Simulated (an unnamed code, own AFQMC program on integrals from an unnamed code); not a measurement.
**ZrSiH3 (doublet): AFQMC on the coupled-cluster ladder at distance Zr1–Si2 = 2.696 Å, def2-SVP**

Aim: compute ZrSiH3 (doublet) with auxiliary-field quantum Monte Carlo on the same integrals as coupled cluster, and set the energies side by side.

Method: def2-SVP, frozen cores; program: unnamed code, Gaussian basis, and an in-house AFQMC program on its integrals; all values are calculated.

To be run: PBE (unrestricted); CCSD(T) on UHF; CCSDT(Q) on UHF; r2SCAN (unrestricted); PBE0 (unrestricted); B3LYP (unrestricted); wB97M-V (unrestricted); B2PLYP (unrestricted); Phaseless AFQMC, CISD trial on UHF; Phaseless AFQMC, single-determinant trial on UHF.

10 further runs of the same task are left out: 10 that didn't finish.

### Step 1. What is computed

The geometry derives from a PBE0/def2-TZVP stationary point (not a proven minimum). One bond is set to the value named and the two fragments are kept rigid. No spin-orbit coupling is included. Elements past krypton take def2 core potentials.

5 atoms, charge 0, spin multiplicity 2.

Atoms are counted from 1 here; the program's logs count them from 0.

Bond lengths: Zr1–Si2 2.696 Å, Si2–H3 1.502 Å, Si2–H4 1.499 Å, Si2–H5 1.499 Å. Angles: Zr1–Si2–H3 108.5°, Zr1–Si2–H4 115.3°, Zr1–Si2–H5 115.3°, H3–Si2–H4 105.6°, H3–Si2–H5 105.6°, H4–Si2–H5 105.6°.

### Step 2. PBE (unrestricted)

Input file in.yaml:

```yaml
crystal:
  periodic: [false, false, false]
  atoms:
    - {symbol: Zr, position_ang: [0.000228, 0.000000, 0.700135]}
    - {symbol: Si, position_ang: [0.003895, 0.000000, -1.996032]}
    - {symbol: H, position_ang: [-1.420000, 0.000000, -2.475091]}
    - {symbol: H, position_ang: [0.645437, 1.194272, -2.636447]}
    - {symbol: H, position_ang: [0.645437, -1.194272, -2.636447]}
basis:
  gaussian: {orbitals: def2-SVP}
magnetization: {spin_polarized: true, initial_magnetization: 1}
hamiltonian: {xc: {name: PBE}}
output: {orbitals: {seedname: orbitals}}
```

Launch:

```
dft run in.yaml --threads 1 --pin off --events-out ev --progress --plain --max-ram 8192MiB --backend cpu
```

Log:

```text
Functional definition: PBE
  name "PBE"
  cite "Perdew, Burke & Ernzerhof, Phys. Rev. Lett. 77, 3865 (1996) doi:10.1103/PhysRevLett.77.3865"
  parent pbe
  parameter kappa = 0.804
  parameter beta = 0.06672455060314922
  exchange = pbe_x(kappa = kappa, mu = beta*pi^2/3)
  correlation = pbe_c(beta = beta)
648 factors; their error is unknown
mean field evaluation 1: about -9190.5569 eV, gradient 1.9e1 eV
mean field evaluation 2: about -9173.9430 eV, gradient 4.1e1 eV
mean field evaluation 4: about -9195.1855 eV, gradient 6.3e0 eV
mean field evaluation 8: about -9195.8787 eV, gradient 4.7e-1 eV
mean field evaluation 16: about -9195.8389 eV, gradient 2.7e-3 eV
mean field evaluation 32: about -9195.9119 eV, gradient 5.6e-1 eV
mean field evaluation 64: about -9195.5609 eV, gradient 1.1e0 eV
mean field evaluation 96: about -9195.7309 eV, gradient 2.8e-2 eV
mean field evaluation 128: about -9195.0131 eV, gradient 4.2e0 eV
mean field evaluation 160: about -9195.6254 eV, gradient 3.2e0 eV
mean field evaluation 192: about -9195.7409 eV, gradient 1.9e-1 eV
mean field evaluation 224: about -9195.7315 eV, gradient 6.9e-2 eV
mean field evaluation 256: about -9195.9031 eV, gradient 1.1e0 eV
mean field evaluation 288: about -9195.9179 eV, gradient 1.1e-1 eV
mean field evaluation 320: about -9195.8473 eV, gradient 1.5e0 eV
mean field evaluation 352: about -9195.1979 eV, gradient 1.1e0 eV
mean field -9195.92922531 eV, -337.9441658054 hartree, gradient 4.3e-6 eV, S^2 1.594203; 31 other end points of the search recorded, 0 dependent functions left out
reference -9195.92926878 eV, -337.9441674028 hartree; 15, 14 occupied and 49, 50 virtual orbitals, 648 factors
Total energy: -9195.92926878 eV, -337.9441674028 hartree
```

It took 68 s on 1 thread of AMD EPYC 7R13 (Zen 3), shared host; peak memory 1.6 GiB.

From the report: ⟨S²⟩ of the determinant 1.594 (pure doublet: 0.75). The determinant is far from a pure spin state, so its energy mixes those of several spin states (harmless only where they are near-degenerate, as at dissociation).

### Step 3. CCSD(T) on UHF

Changes to in.yaml since step 2:

```diff
@@ -11,3 +11,2 @@
 magnetization: {spin_polarized: true, initial_magnetization: 1}
-hamiltonian: {xc: {name: PBE}}
-output: {orbitals: {seedname: orbitals}}
+correlation: {method: ccsd_t, electrons: outside_noble_gas, hamiltonian_folder: ham}
```

Launch:

```
dft run in.yaml --threads 1 --pin off --events-out ev --progress --plain --max-ram 24576MiB --backend cuda --devices 0, --max-vram 18GiB
```

Log (excerpt; [...] marks lines left out):

```text
Functional definition: HF
  name "HF"
  cite "Fock, Z. Phys. 61, 126 (1930) doi:10.1007/BF01340294"
  parent pbe
[...]
652 factors; integrals over basis functions are off by at most 1.1e-3 eV
[...]
mean field -9170.13196287 eV, -336.9961338969 hartree, gradient 7.2e-6 eV, S^2 1.659754; 35 other end points of the search recorded, 0 dependent functions left out
determinant -9170.13196287 eV, -336.9961338969 hartree, with singles and doubles -9175.26593517 eV, -337.1848038988 hartree
determinant -9170.12647981 eV, -336.9959323981 hartree, with singles and doubles -9175.26103937 eV, -337.1846239817 hartree
determinant -9170.09886065 eV, -336.9949174127 hartree, with singles and doubles -9175.20533594 eV, -337.1825769181 hartree
determinant -9170.08823589 eV, -336.9945269597 hartree, with singles and doubles -9175.19180742 eV, -337.1820797544 hartree
[...]
determinant -9169.80640123 eV, -336.9841697270 hartree, with singles and doubles -9175.02002768 eV, -337.1757669653 hartree
determinant -9169.67267195 eV, -336.9792552668 hartree, with singles and doubles -9175.15021397 eV, -337.1805512232 hartree
9 core orbitals not correlated: weight in the atoms' cores, before any rotation towards them, 0.999 or more for the frozen orbitals, at most 0.000 for the correlated occupied ones
reference -9170.13196287 eV, -336.9961338969 hartree; 6, 5 occupied and 49, 50 virtual orbitals, 652 factors
second order -4.04597627 eV of doubles, -0.00000000 eV of singles
cycle   1  -5.15950910 eV  change    2.7e-6 eV  update   8.5e-6
[...]
cycle   3  -5.15949724 eV  change    5.9e-6 eV  update   6.9e-6
perturbative correction -0.18286116 eV, -0.0067200236 hartree
WARN: the results are in doubt because among natural orbitals the method converges to other amplitudes
Total energy: -9175.47432127 eV, -337.1924619470 hartree
In doubt: among natural orbitals the method converges to other amplitudes
```

Run time: 76 s. Hardware: 1 × NVIDIA H100 80GB HBM3 with 1 thread of AMD EPYC 7R13 (Zen 3), shared host; peak host memory 1.6 GiB.

From the report: ⟨S²⟩ of the determinant 1.660 (pure doublet: 0.75); correlation -5.3424 eV; T1 0.037; largest double amplitude 0.09. The determinant is far from a pure spin state, so its energy mixes those of several spin states (harmless only where they are near-degenerate, as at dissociation). The program marks this result as in doubt; its last lines say why.

This run also writes the integrals to the folder ham.

### Step 4. CCSDT(Q) on UHF

Changes to in.yaml since step 3:

```diff
@@ -11,2 +11,2 @@
 magnetization: {spin_polarized: true, initial_magnetization: 1}
-correlation: {method: ccsd_t, electrons: outside_noble_gas, hamiltonian_folder: ham}
+correlation: {method: ccsdt_q, electrons: outside_noble_gas}
```

Launched as before.

Log (excerpt; [...] marks lines left out):

```text
Functional definition: HF
  name "HF"
  cite "Fock, Z. Phys. 61, 126 (1930) doi:10.1007/BF01340294"
  parent pbe
[...]
1121 factors; integrals over basis functions are off by at most 2.0e-7 eV
[...]
mean field -9170.13198669 eV, -336.9961347720 hartree, gradient 3.2e-6 eV, S^2 1.659756; 33 other end points of the search recorded, 0 dependent functions left out
determinant -9170.13198669 eV, -336.9961347720 hartree, with singles and doubles -9175.26594309 eV, -337.1848041899 hartree
determinant -9170.12650365 eV, -336.9959332741 hartree, with singles and doubles -9175.26104697 eV, -337.1846242609 hartree
determinant -9170.09888288 eV, -336.9949182294 hartree, with singles and doubles -9175.20534334 eV, -337.1825771903 hartree
determinant -9170.08825797 eV, -336.9945277714 hartree, with singles and doubles -9175.19181538 eV, -337.1820800467 hartree
[...]
determinant -9169.80642594 eV, -336.9841706352 hartree, with singles and doubles -9175.02008773 eV, -337.1757691722 hartree
determinant -9169.67269532 eV, -336.9792561257 hartree, with singles and doubles -9175.15023007 eV, -337.1805518149 hartree
9 core orbitals not correlated: weight in the atoms' cores, before any rotation towards them, 0.999 or more for the frozen orbitals, at most 0.000 for the correlated occupied ones
reference -9170.13198669 eV, -336.9961347720 hartree; 6, 5 occupied and 49, 50 virtual orbitals, 1121 factors
second order -4.04599129 eV of doubles, -0.00000000 eV of singles
cycle   1  -4.74855374 eV  change   -7.0e-1 eV  update   9.0e-2
[...]
cycle  11  -5.42313238 eV  change   -3.5e-7 eV  update   3.6e-7
perturbative correction -0.01741726 eV, -0.0006400725 hartree
WARN: the results are in doubt because among natural orbitals the method converges to other amplitudes
Total energy: -9175.57253632 eV, -337.1960712834 hartree
In doubt: among natural orbitals the method converges to other amplitudes
```

It took 1.7 min on 1 × NVIDIA H100 80GB HBM3 with 1 thread of AMD EPYC 7R13 (Zen 3), shared host; peak host memory 1.6 GiB.

From the report: ⟨S²⟩ of the determinant 1.660 (pure doublet: 0.75); correlation -5.4405 eV; T1 0.031; largest double amplitude 0.24. The determinant is far from a pure spin state, so its energy mixes those of several spin states (harmless only where they are near-degenerate, as at dissociation). Mind the lines of doubt at the end of the log.

### Step 5. r2SCAN (unrestricted)

Changes to in.yaml since step 4:

```diff
@@ -11,2 +11,2 @@
 magnetization: {spin_polarized: true, initial_magnetization: 1}
-correlation: {method: ccsdt_q, electrons: outside_noble_gas}
+hamiltonian: {xc: {name: r2SCAN}}
```

Launch:

```
dft run in.yaml --threads 1 --pin off --events-out ev --progress --plain --max-ram 8192MiB --backend cpu
```

Log (excerpt; [...] marks lines left out):

```text
Functional definition: r2SCAN
  name "r2SCAN"
  cite "Furness, Kaplan, Ning, Perdew & Sun, J. Phys. Chem. Lett. 11, 8208 (2020) doi:10.1021/acs.jpclett.0c02405"
  cite "Furness, Kaplan, Ning, Perdew & Sun, J. Phys. Chem. Lett. 11, 9248 (2020) doi:10.1021/acs.jpclett.0c03077"
  parent r2scan
[...]
648 factors; their error is unknown
[...]
mean field -9199.80963972 eV, -338.0867684048 hartree, gradient 3.9e-6 eV, S^2 1.663159; 17 other end points of the search recorded, 0 dependent functions left out
reference -9199.80966631 eV, -338.0867693820 hartree; 15, 14 occupied and 49, 50 virtual orbitals, 648 factors
Total energy: -9199.80966631 eV, -338.0867693820 hartree
```

Wall time 2.1 min (1 thread of AMD EPYC 7R13 (Zen 3), shared host); peak memory 1.6 GiB.

From the report: ⟨S²⟩ of the determinant 1.663 (pure doublet: 0.75). The determinant is far from a pure spin state, so its energy mixes those of several spin states (harmless only where they are near-degenerate, as at dissociation).

### Step 6. PBE0 (unrestricted)

Changes to in.yaml since step 5:

```diff
@@ -11,2 +11,3 @@
 magnetization: {spin_polarized: true, initial_magnetization: 1}
-hamiltonian: {xc: {name: r2SCAN}}
+hamiltonian: {xc: {name: PBE0}}
+output: {orbitals: {seedname: orbitals}}
```

Launched as before.

Log (excerpt; [...] marks lines left out):

```text
Functional definition: PBE0
  name "PBE0"
  cite "Adamo & Barone, J. Chem. Phys. 110, 6158 (1999) doi:10.1063/1.478522"
  cite "Perdew, Burke & Ernzerhof, Phys. Rev. Lett. 77, 3865 (1996) doi:10.1103/PhysRevLett.77.3865"
  parent pbe
[...]
652 factors; integrals over basis functions are off by at most 1.1e-3 eV
[...]
mean field -9196.21441617 eV, -337.9546463764 hartree, gradient 3.1e-6 eV, S^2 1.612553; 6 other end points of the search recorded, 0 dependent functions left out
reference -9196.21444875 eV, -337.9546475735 hartree; 15, 14 occupied and 49, 50 virtual orbitals, 652 factors
Total energy: -9196.21444875 eV, -337.9546475735 hartree
```

It took 15 s on 1 thread of AMD EPYC 7R13 (Zen 3), shared host; peak memory 1.6 GiB.

From the report: ⟨S²⟩ of the determinant 1.613 (pure doublet: 0.75). The determinant is far from a pure spin state, so its energy mixes those of several spin states (harmless only where they are near-degenerate, as at dissociation).

(Continued in part 2 of 2.)
